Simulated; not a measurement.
**Ca3SiO: properties at the relaxed cell**

The task, for Ca3SiO: fit an equation of state.

Method: DFT PBE, scalar-relativistic, plane waves, PAW.

1 further run of the same task is left out (set aside as unsound or not needed).

**1. The system as given**

It takes space group Imma (No. 74, orthorhombic). Conventional cell: a = 6.666 Å, b = 9.428 Å, c = 6.694 Å, α = 90.00°, β = 90.00°, γ = 90.00°. Ca (site symmetry mm2) has 2 O at 2.37 Å and 3 Si at 3.07 to 3.35 Å as nearest neighbours. Ca (site symmetry 2) is surrounded by 2 O at 2.37 Å and 2 Si at 3.19 Å. Around Si (site symmetry mm2) lie 12 Ca at 3.07 to 3.63 Å. O (site symmetry 2/m) is surrounded by 6 Ca at 2.37 Å.

As a file:

```
Ca Si O
1.0
    -3.33295    4.71390    3.34689
     3.33295   -4.71390    3.34689
     3.33295    4.71390   -3.34689
Ca Si O
6 2 2
Direct
  0.70686 0.45686 0.25000
  0.29314 0.54314 0.75000
  0.77206 0.00000 0.27206
  0.22794 0.50000 0.22794
  0.22794 0.00000 0.72794
  0.77206 0.50000 0.77206
  0.75126 0.00126 0.75000
  0.24874 0.99874 0.25000
  0.00000 0.50000 0.50000
  0.50000 0.50000 0.00000
```

It goes back to an entry of the Materials Project, which need not be the stable form.

This cell was relaxed beforehand with the same method: volume 21.03 Å³/atom, gap on the mesh 0.13 eV.

**2. Volume × 0.97**

Input file input.yaml:

```yaml
crystal:
  lattice:
    - [-3.2992850691, 4.6662848572, 3.3130833448]
    - [3.2992850691, -4.6662848572, 3.3130833448]
    - [3.2992850691, 4.6662848572, -3.3130833448]
  atoms:
    - { symbol: Ca, position: [0.7068607062, 0.4568607062, 0.25] }
    - { symbol: Ca, position: [0.2931392938, 0.5431392938, 0.75] }
    - { symbol: Ca, position: [0.7720635098, 0.0, 0.2720635098] }
    - { symbol: Ca, position: [0.2279364902, 0.5, 0.2279364902] }
    - { symbol: Ca, position: [0.2279364902, 0.0, 0.7279364902] }
    - { symbol: Ca, position: [0.7720635098, 0.5, 0.7720635098] }
    - { symbol: Si, position: [0.7512576942, 0.0012576942, 0.75] }
    - { symbol: Si, position: [0.2487423058, 0.9987423058, 0.25] }
    - { symbol: O, position: [0.0, 0.5, 0.5] }
    - { symbol: O, position: [0.5, 0.5, 0.0] }
basis:
  ecutwfc: 420
kpoints:
  mp_grid: { grid: [8, 8, 8] }
hamiltonian:
  xc: pbe
scf:
  occupations: { method: gaussian, width: 0.01 }
output:
  forces: true
  stress: true
  eigenvalues: true
relax:
  adjacent_minimum: "off"
  f_tol: 0.01
  max_steps: 30
  cell: { stress_tol: 0.1, fix: [volume] }
```

Run with:

```console
dft run input.yaml --threads 2 --pin off --max-ram 5120MiB --backend cpu --events-out ev --progress --plain --runs-dir out
```

The program printed:

```text
Warning: RAYON_NUM_THREADS=2 ignored (pool sized by the plan → 2); use --threads N
Engine: dft, aarch64-unknown-linux-gnu
Pseudopotentials: kind: paw
Pseudopotential: Ca, paw, valence charge 10, recommended cutoff 420 eV (normal), Ca.paw
Pseudopotential: Si, paw, valence charge 4, recommended cutoff 420 eV (normal), Si.paw
Pseudopotential: O, paw, valence charge 6, recommended cutoff 420 eV (normal), O.paw
Functional definition: PBE
  parameter kappa = 0.804
  parameter beta = 0.06672455060314922
  exchange = pbe_x(kappa = kappa, mu = beta*pi^2/3)
  correlation = pbe_c(beta = beta)
Crystal: 10 atoms, lattice volume = 204.025 Å³
Basis set: ecut = 420 eV, 3971 PW (Γ), exchange–correlation on 90×90×90 points (8 copies of the dense FFT grid, shifted against one another)
Bands: 50, of which v1, the nominal top of the filled ones, is band 40 counted from 1 (39 counted from 0)
Symmetry: 8 space group operations
Space group: Imma (ITA 74), of the structure as read, at distance tolerance 5.9e-5 Å
k-points: 95 of 512
Non-local potential: Ca, projectors of the file, l = 0: 3, l = 1: 2, l = 2: 2
Non-local potential: Si, projectors of the file, l = 0: 2, l = 1: 2, l = 2: 2
Non-local potential: O, projectors of the file, l = 0: 2, l = 1: 2, l = 2: 1
PAW form: soft (Blöchl's): semilocal exchange-correlation on the pseudo side does not see the compensation charge
PAW one-centre angular grid: Ca, 110 points (default); XC on 64 Gauss nodes
PAW one-centre angular grid: Si, 110 points (default); XC on 64 Gauss nodes
PAW one-centre angular grid: O, 110 points (default); XC on 64 Gauss nodes
Initial density: superposition of atomic densities (neutral atoms: chi_scale 0, normalization atom), corrected by the library's trained network
Initial wavefunctions: pseudopotential atomic-orbital guess
Functional: x = pbe(κ = 0.804, μ = 0.2195149727645171), c = pbe(β = 0.06672455060314922)
SCF iter   1: F=—  HF=-13317.418736 eV  |F-HF|=—  |Δ(HF+E_count)|=         —  Δρ=9.08e-4  dr2=1.36e-3  ethr=1.77e-3  ⟨swp⟩=11.2  Hψ=24225  notcnv=0  defer=16
preconditioner: auto → Resta (q_TF=auto, 2.334 Å⁻¹)  ε∞=6.9  [insulator: Δε(μ)=0.082 eV  Ē_g=5.643 eV  σ=0.010 eV  W_gap=1.00  n_scr=58 (ndim 8)  ℏωp=13.8 eV  f_vac=0.000  D(μ)=0.00/eV (n_scr^D=0)  ε∞_Penn≈6.9]
SCF iter   2: F=—  HF=-13317.422223 eV  |F-HF|=—  |Δ(HF+E_count)|=   3.49e-3  Δρ=5.70e-4  dr2=7.02e-4  ethr=1.69e-6  ⟨swp⟩=2.9  Hψ=10646  notcnv=0  defer=312
SCF iter   3: F=—  HF=-13317.422585 eV  |F-HF|=—  |Δ(HF+E_count)|=   3.61e-4  Δρ=2.35e-4  dr2=1.59e-4  ethr=8.77e-7  ⟨swp⟩=2.0  Hψ=6363  notcnv=0  defer=312
SCF iter   4: F=—  HF=-13317.422554 eV  |F-HF|=—  |Δ(HF+E_count)|=   3.01e-5  Δρ=8.93e-5  dr2=2.59e-5  ethr=1.98e-7  ⟨swp⟩=2.0  Hψ=5932  notcnv=0  defer=312
SCF iter   5: F=—  HF=-13317.422330 eV  |F-HF|=—  |Δ(HF+E_count)|=   2.25e-4  Δρ=6.98e-5  dr2=1.30e-5  ethr=3.24e-8  ⟨swp⟩=2.0  Hψ=5932  notcnv=0  defer=312
SCF iter   6: F=—  HF=-13317.422328 eV  |F-HF|=—  |Δ(HF+E_count)|=   2.10e-6  Δρ=1.10e-5  dr2=2.19e-7  ethr=1.63e-8  ⟨swp⟩=2.0  Hψ=5932  notcnv=0  defer=312
SCF iter   7: F=-13317.422328 eV  HF=-13317.422328 eV  |F-HF|=2.95e-10  |Δ(HF+E_count)|=   1.24e-8  Δρ=1.80e-6  dr2=8.19e-9  ethr=1.25e-10  ⟨swp⟩=10.3  Hψ=18538  notcnv=0
SCF 1 converged in 7 iterations: F = -13317.422328 eV  dr2 = 8.19e-9
relax step   1: F+E_penalty+E_count = -13317.42232775 eV  Δ(F+E_penalty+E_count) = +0.000e0 eV  max|allowed force component| = 1.155e-2 eV/Å  Δτ_max = 0.0000 Å  P = +1.968 GPa  Ω = 204.025 Å³  fix = [volume]  reactions: volume +1.968 GPa  (7 SCF iters, dr2 threshold 1.00e-7 eV, accepted)
Basis set: ecut = 420 eV, 3963 PW (Γ), exchange–correlation on 90×90×90 points (8 copies of the dense FFT grid, shifted against one another)
Initial density: handed on by an earlier stage of this run
Initial wavefunctions: those handed on with the density
iter 1 solved again at ethr=1.64e-7 eV; its pass at ethr=3.10e-3 eV (dr2=1.31e-4 eV) is discarded
SCF iter   1: F=—  HF=-13317.422789 eV  |F-HF|=—  |Δ(HF+E_count)|=         —  Δρ=2.41e-4  dr2=1.68e-4  ethr=1.64e-7  ⟨swp⟩=3.1  Hψ=21689  notcnv=0
preconditioner: auto → Resta (q_TF=auto, 2.334 Å⁻¹)  ε∞=6.9  [insulator: Δε(μ)=0.081 eV  Ē_g=5.651 eV  σ=0.010 eV  W_gap=1.00  n_scr=58 (ndim 8)  ℏωp=13.8 eV  f_vac=0.000  D(μ)=0.00/eV (n_scr^D=0)  ε∞_Penn≈6.9]
SCF iter   2: F=—  HF=-13317.422751 eV  |F-HF|=—  |Δ(HF+E_count)|=   3.86e-5  Δρ=1.28e-4  dr2=4.29e-5  ethr=1.64e-7  ⟨swp⟩=2.5  Hψ=7567  notcnv=0
SCF iter   3: F=—  HF=-13317.422704 eV  |F-HF|=—  |Δ(HF+E_count)|=   4.66e-5  Δρ=4.88e-5  dr2=4.71e-6  ethr=5.37e-8  ⟨swp⟩=2.7  Hψ=7695  notcnv=0
SCF iter   4: F=—  HF=-13317.422517 eV  |F-HF|=—  |Δ(HF+E_count)|=   1.87e-4  Δρ=2.04e-5  dr2=7.62e-7  ethr=5.89e-9  ⟨swp⟩=2.0  Hψ=6036  notcnv=0
SCF iter   5: F=—  HF=-13317.422517 eV  |F-HF|=—  |Δ(HF+E_count)|=   1.12e-7  Δρ=4.53e-6  dr2=3.85e-8  ethr=9.53e-10  ⟨swp⟩=2.0  Hψ=5805  notcnv=0
SCF iter   6: F=-13317.422517 eV  HF=-13317.422517 eV  |F-HF|=4.11e-10  |Δ(HF+E_count)|=   1.29e-8  Δρ=7.31e-7  dr2=1.12e-9  ethr=1.04e-11  ⟨swp⟩=4.5  Hψ=16030  notcnv=0
SCF 2 converged in 6 iterations: F = -13317.422517 eV  dr2 = 1.12e-9
relax step   2: F+E_penalty+E_count = -13317.42251737 eV  Δ(F+E_penalty+E_count) = -1.896e-4 eV  max|allowed force component| = 1.373e-2 eV/Å  Δτ_max = 0.0042 Å  P = +1.961 GPa  Ω = 204.025 Å³  energy of the carried Pulay correction = +4.692e-15 eV  fix = [volume]  reactions: volume +1.961 GPa  (6 SCF iters, dr2 threshold 8.34e-9 eV, accepted)
iter 1 solved again at ethr=1.80e-7 eV; its pass at ethr=3.10e-3 eV (dr2=1.44e-4 eV) is discarded
SCF iter   1: F=—  HF=-13317.422961 eV  |F-HF|=—  |Δ(HF+E_count)|=         —  Δρ=2.96e-4  dr2=1.92e-4  ethr=1.80e-7  ⟨swp⟩=3.1  Hψ=19988  notcnv=0
preconditioner: auto → Resta (q_TF=auto, 2.334 Å⁻¹)  ε∞=6.9  [insulator: Δε(μ)=0.075 eV  Ē_g=5.652 eV  σ=0.010 eV  W_gap=1.00  n_scr=58 (ndim 8)  ℏωp=13.8 eV  f_vac=0.000  D(μ)=0.00/eV (n_scr^D=0)  ε∞_Penn≈6.9]
SCF iter   2: F=—  HF=-13317.422920 eV  |F-HF|=—  |Δ(HF+E_count)|=   4.09e-5  Δρ=1.58e-4  dr2=4.95e-5  ethr=1.80e-7  ⟨swp⟩=2.5  Hψ=7882  notcnv=0
SCF iter   3: F=—  HF=-13317.422874 eV  |F-HF|=—  |Δ(HF+E_count)|=   4.65e-5  Δρ=6.17e-5  dr2=7.02e-6  ethr=6.19e-8  ⟨swp⟩=2.0  Hψ=7694  notcnv=0
SCF iter   4: F=—  HF=-13317.422687 eV  |F-HF|=—  |Δ(HF+E_count)|=   1.87e-4  Δρ=2.20e-5  dr2=8.40e-7  ethr=8.78e-9  ⟨swp⟩=2.0  Hψ=5951  notcnv=0
SCF iter   5: F=—  HF=-13317.422687 eV  |F-HF|=—  |Δ(HF+E_count)|=   7.61e-8  Δρ=5.15e-6  dr2=4.04e-8  ethr=1.05e-9  ⟨swp⟩=2.0  Hψ=5742  notcnv=0
SCF iter   6: F=-13317.422687 eV  HF=-13317.422687 eV  |F-HF|=4.73e-10  |Δ(HF+E_count)|=   2.22e-8  Δρ=6.55e-7  dr2=8.46e-10  ethr=1.47e-11  ⟨swp⟩=4.4  Hψ=14450  notcnv=0
SCF 3 converged in 6 iterations: F = -13317.422687 eV  dr2 = 8.46e-10
relax step   3: F+E_penalty+E_count = -13317.42268680 eV  Δ(F+E_penalty+E_count) = -1.694e-4 eV  max|allowed force component| = 4.923e-3 eV/Å  Δτ_max = 0.0072 Å  P = +1.953 GPa  Ω = 204.025 Å³  energy of the carried Pulay correction = +8.341e-15 eV  fix = [volume]  reactions: volume +1.953 GPa  (6 SCF iters, dr2 threshold 1.18e-8 eV, accepted)
Initial wavefunctions: pseudopotential atomic-orbital guess (no wavefunctions were taken with the density)
iter 1 solved again at ethr=5.06e-7 eV; its pass at ethr=3.10e-3 eV (dr2=4.04e-4 eV) is discarded
SCF iter   1: F=—  HF=-13317.422789 eV  |F-HF|=—  |Δ(HF+E_count)|=         —  Δρ=7.54e-6  dr2=6.25e-9  ethr=5.06e-7  ⟨swp⟩=4.0  Hψ=36122  notcnv=0
eigensolver tolerance schedule: the retry pair's looser diagonalisation over-reported the residual by 64731.38 of it (diagonalisation noise at an unbounded share of the residual, at the tolerance the schedule requests for it); recorded, not acted on — ethr = c·dr2/N_el stays at c = 1.0e-1
preconditioner: auto → Resta (q_TF=auto, 2.334 Å⁻¹)  ε∞=6.9  [insulator: Δε(μ)=0.077 eV  Ē_g=5.652 eV  σ=0.010 eV  W_gap=1.00  n_scr=58 (ndim 8)  ℏωp=13.8 eV  f_vac=0.000  D(μ)=0.00/eV (n_scr^D=0)  ε∞_Penn≈6.9]
SCF iter   2: F=—  HF=-13317.422686 eV  |F-HF|=—  |Δ(HF+E_count)|=   1.03e-4  Δρ=3.85e-6  dr2=2.12e-9  ethr=7.81e-12  ⟨swp⟩=3.7  Hψ=12051  notcnv=0
SCF iter   3: F=—  HF=-13317.422686 eV  |F-HF|=—  |Δ(HF+E_count)|=   1.80e-7  Δρ=1.51e-6  dr2=5.09e-10  ethr=2.65e-12  ⟨swp⟩=2.0  Hψ=5761  notcnv=0
SCF iter   4: F=-13317.422686 eV  HF=-13317.422686 eV  |F-HF|=7.28e-12  |Δ(HF+E_count)|=   3.04e-8  Δρ=3.05e-7  dr2=1.41e-10  ethr=1.00e-12  ⟨swp⟩=4.5  Hψ=14375  notcnv=0
SCF 4 converged in 4 iterations: F = -13317.422686 eV  dr2 = 1.41e-10
relax step   4: F+E_penalty+E_count = -13317.42268583 eV  Δ(F+E_penalty+E_count) = +9.657e-7 eV  max|allowed force component| = 4.917e-3 eV/Å  Δτ_max = 0.0000 Å  P = +1.953 GPa  Ω = 204.025 Å³  fix = [volume]  reactions: volume +1.953 GPa  stress off target by 5.30e-2 GPa on what of the cell is left free  SCF on the basis re-selected at this cell (its energy is not comparable with the rows above)  (4 SCF iters)
basis re-selected at this cell: Δ(F+E_penalty+E_count) = +9.657e-7 eV, ΔP = +0.000 GPa vs the last step (what re-selecting the basis moved, of the pressure what is left beyond the Pulay correction that the steps carried, after the strain that the cell walked since its last selection, with what the two solves' SCF thresholds leave and, on support functions, any second-order correction that the steps lacked; it is no measure of the basis error at this ecutwfc). This SCF's stress stands 5.30e-2 GPa from its target on what of the cell is left free (relax.cell.stress_tol is 1.00e-1 GPa) and its largest allowed force component is 4.92e-3 eV/Å (relax.f_tol is 1.00e-2 eV/Å): within both
SCF converged after 4 iterations
Free energy (F): -13317.422686 eV
Harris-Foulkes:  -13317.422686 eV  (|F-HF|=7.28e-12)
Internal energy: -13317.422686 eV  (E = F + TS)
E sigma→0 (E₀):  -13317.422686 eV
Fermi energy:    8.703472 eV
--- Per-component energies (eV) ---
  E_band       = -771.560335
  E_kinetic    = 2108.833931
  E_local      = -5462.678439  (includes V_loc(G=0)·N_el)
  E_nonlocal   = 529.078648
  E_hartree    = 1916.894925
  E_xc         = -1087.356256
  E_vxc        = -1317.075876  (∫ρ·V_xc dr)
  E_paw        = -6491.740227  (= ΣΔE_a)
  E_vpaw       = -463.513455  (= ΣTr[D̂ρ^β])
  E_aug_tail   = 0.004862  (compensation charges beyond the density's cutoff)
  E_ewald      = -4830.460131
  E_smearing   = -0.000000  (= −TS)
  E_closure    = 0.000000  (closes the sum)
  Σ components = -13317.422686   (vs F -13317.422686, Δ=0.00e0)
--- Forces (eV/Å), atoms counted from 1 ---
  atom   1  Ca     0.00000000     0.00000000     0.00131013
  atom   2  Ca     0.00000000     0.00000000    -0.00131013
  atom   3  Ca     0.00000000    -0.00491703     0.00000000
  atom   4  Ca     0.00000000     0.00491703     0.00000000
  atom   5  Ca    -0.00000000     0.00491703     0.00000000
  atom   6  Ca    -0.00000000    -0.00491703     0.00000000
  atom   7  Si     0.00000000     0.00000000    -0.00136648
  atom   8  Si     0.00000000     0.00000000     0.00136648
  atom   9  O      0.00000000     0.00000000     0.00000000
  atom  10  O      0.00000000     0.00000000     0.00000000
  max |Σ_I F_I| component: 5.96e-19 eV/Å
--- Stress (GPa, compression-positive) ---
        2.002630       0.000000       0.000000
        0.000000       1.957343       0.000000
        0.000000       0.000000       1.900514
  P = ⅓ Tr σ = 1.9535 GPa (19.535 kbar)
--- Band table (eV; the first three rows and the last of 95) ---
  k-point 0: bands = ["-32.4347", "-32.3586", "-32.3530", "-32.3419", "-32.3178", "-32.3088", "-14.5288", "-13.7288", "-13.7044", "-13.6957", "-13.6326", "-13.6315", "-13.6241", "-13.3850", "-13.3763", "-13.3605", "-13.2459", "-13.2335", "-13.2305", "-13.2248", "-13.2244", "-13.2237", "-13.2219", "-13.2198", "-10.2991", "-9.0519", "1.2943", "2.2040", "3.2192", "3.2473", "3.2562", "4.5615", "4.5700", "4.5840", "7.2556", "7.2590", "7.2753", "8.6156", "8.6487", "8.6651", "8.7423", "8.7431", "9.5790", "9.6125", "9.6681", "9.8520", "9.8524", "9.8865", "10.8869", "11.7162"]
  k-point 1: bands = ["-32.4315", "-32.3570", "-32.3552", "-32.3417", "-32.3193", "-32.3101", "-14.4973", "-13.7209", "-13.7120", "-13.6875", "-13.6248", "-13.6207", "-13.6170", "-13.3875", "-13.3751", "-13.3673", "-13.2784", "-13.2422", "-13.2382", "-13.2370", "-13.2354", "-13.2300", "-13.2259", "-13.2224", "-10.2386", "-9.0919", "1.3464", "2.2049", "3.2678", "3.2903", "3.2991", "4.5076", "4.5262", "4.5306", "7.1535", "7.2322", "7.2404", "8.1707", "8.2006", "8.2066", "9.1826", "9.2066", "9.7134", "9.7680", "9.8788", "9.9677", "9.9847", "10.0183", "11.2331", "11.6584"]
  k-point 2: bands = ["-32.4224", "-32.3632", "-32.3526", "-32.3390", "-32.3238", "-32.3141", "-14.4060", "-13.7928", "-13.6647", "-13.6504", "-13.6048", "-13.5943", "-13.5901", "-13.4072", "-13.3878", "-13.3677", "-13.3602", "-13.2928", "-13.2829", "-13.2551", "-13.2391", "-13.2333", "-13.2287", "-13.2246", "-10.0757", "-9.2079", "1.4920", "2.1824", "3.4064", "3.4196", "3.4309", "4.3529", "4.3656", "4.4147", "6.9114", "7.1873", "7.1971", "7.5158", "7.7711", "7.7901", "9.5251", "9.5773", "10.0599", "10.2159", "10.2409", "10.2447", "10.3372", "10.3386", "11.5001", "11.5802"]
  k-point 94: bands = ["-32.3983", "-32.3595", "-32.3539", "-32.3435", "-32.3435", "-32.3170", "-14.1900", "-13.7614", "-13.6464", "-13.6395", "-13.6068", "-13.4943", "-13.4732", "-13.4313", "-13.4271", "-13.4124", "-13.4067", "-13.4067", "-13.4055", "-13.3880", "-13.2842", "-13.2715", "-13.2286", "-13.2231", "-9.8000", "-9.3870", "1.8274", "2.2341", "3.3015", "3.3464", "3.7086", "4.2990", "4.4445", "4.4606", "5.6610", "6.5677", "6.5990", "7.7455", "7.7823", "7.8036", "9.8934", "10.1000", "10.3379", "10.6298", "10.7882", "10.9442", "11.3393", "11.4712", "11.6141", "11.7462"]
--- Relaxed structure (3 steps of the walk, 3 accepted, 1 SCFs on fresh bases) ---
  F+E_penalty+E_count = -13317.42268583 eV   max|allowed force component| = 4.917e-3 eV/Å   (the final SCF, on the basis selected at the relaxed cell)
  cell:  # Å, volume = 204.0250 Å³
    - [-3.2971091340737773, 4.665553145177961, 3.31578976527726]
    - [3.2971091340737773, -4.665553145177961, 3.31578976527726]
    - [3.2971091340737773, 4.665553145177961, -3.31578976527726]
  atoms:
    - { symbol: Ca, position: [0.7084881135745457, 0.4584881135745458, 0.25] }
    - { symbol: Ca, position: [0.29151188642545417, 0.5415118864254543, 0.75] }
    - { symbol: Ca, position: [0.7712060019556372, -2.7755575615628914e-17, 0.27120600195563715] }
    - { symbol: Ca, position: [0.22879399804436285, 0.5, 0.22879399804436287] }
    - { symbol: Ca, position: [0.22879399804436287, 0.0, 0.7287939980443628] }
    - { symbol: Ca, position: [0.7712060019556373, 0.5, 0.7712060019556373] }
    - { symbol: Si, position: [0.7510220373508759, 0.001022037350875938, 0.75] }
    - { symbol: Si, position: [0.24897796264912408, 0.9989779626491242, 0.24999999999999994] }
    - { symbol: O, position: [-1.256640873677734e-20, 0.5, 0.5] }
    - { symbol: O, position: [0.49999999999999994, 0.49999999999999994, -9.29392187287992e-21] }
```

It took 1.8 min on 2 threads of Arm Neoverse V1, shared host; peak memory 0.93 GiB.

The steps of the relaxation:

| step | energy from step 1 (eV/cell) | largest force component (eV/Å) | pressure (GPa) | volume (Å³) |
| --- | --- | --- | --- | --- |
| 1 | 0.0000 | 0.0115 | 1.97 | 204.03 |
| 2 | -0.0002 | 0.0137 | 1.96 | 204.03 |
| 3 | -0.0004 | 0.0049 | 1.95 | 204.03 |
| 4 | -0.0004 | 0.0049 | 1.95 | 204.03 |

Step 1 is the start. Step 4 repeats the geometry before it on a plane-wave basis chosen anew for that cell, so its energy need not be comparable with the rows above.

Lengths and angles in the start's conventional setting:

|  | before | after | change |
| --- | --- | --- | --- |
| a (Å) | 6.599 | 6.594 | -0.1 % |
| b (Å) | 9.333 | 9.331 | 0.0 % |
| c (Å) | 6.626 | 6.632 | +0.1 % |
| volume (Å³/atom) | 20.40 | 20.40 | 0.0 % |
| shortest distance (Å) | 2.347 | 2.346 | 0.0 % |
| space group (0.01 Å) | Imma | Imma | same |

Forces and stress were held to the start's 8 operations: a distortion of lower symmetry was not tested.

(Part 1 of 4 ends here.)
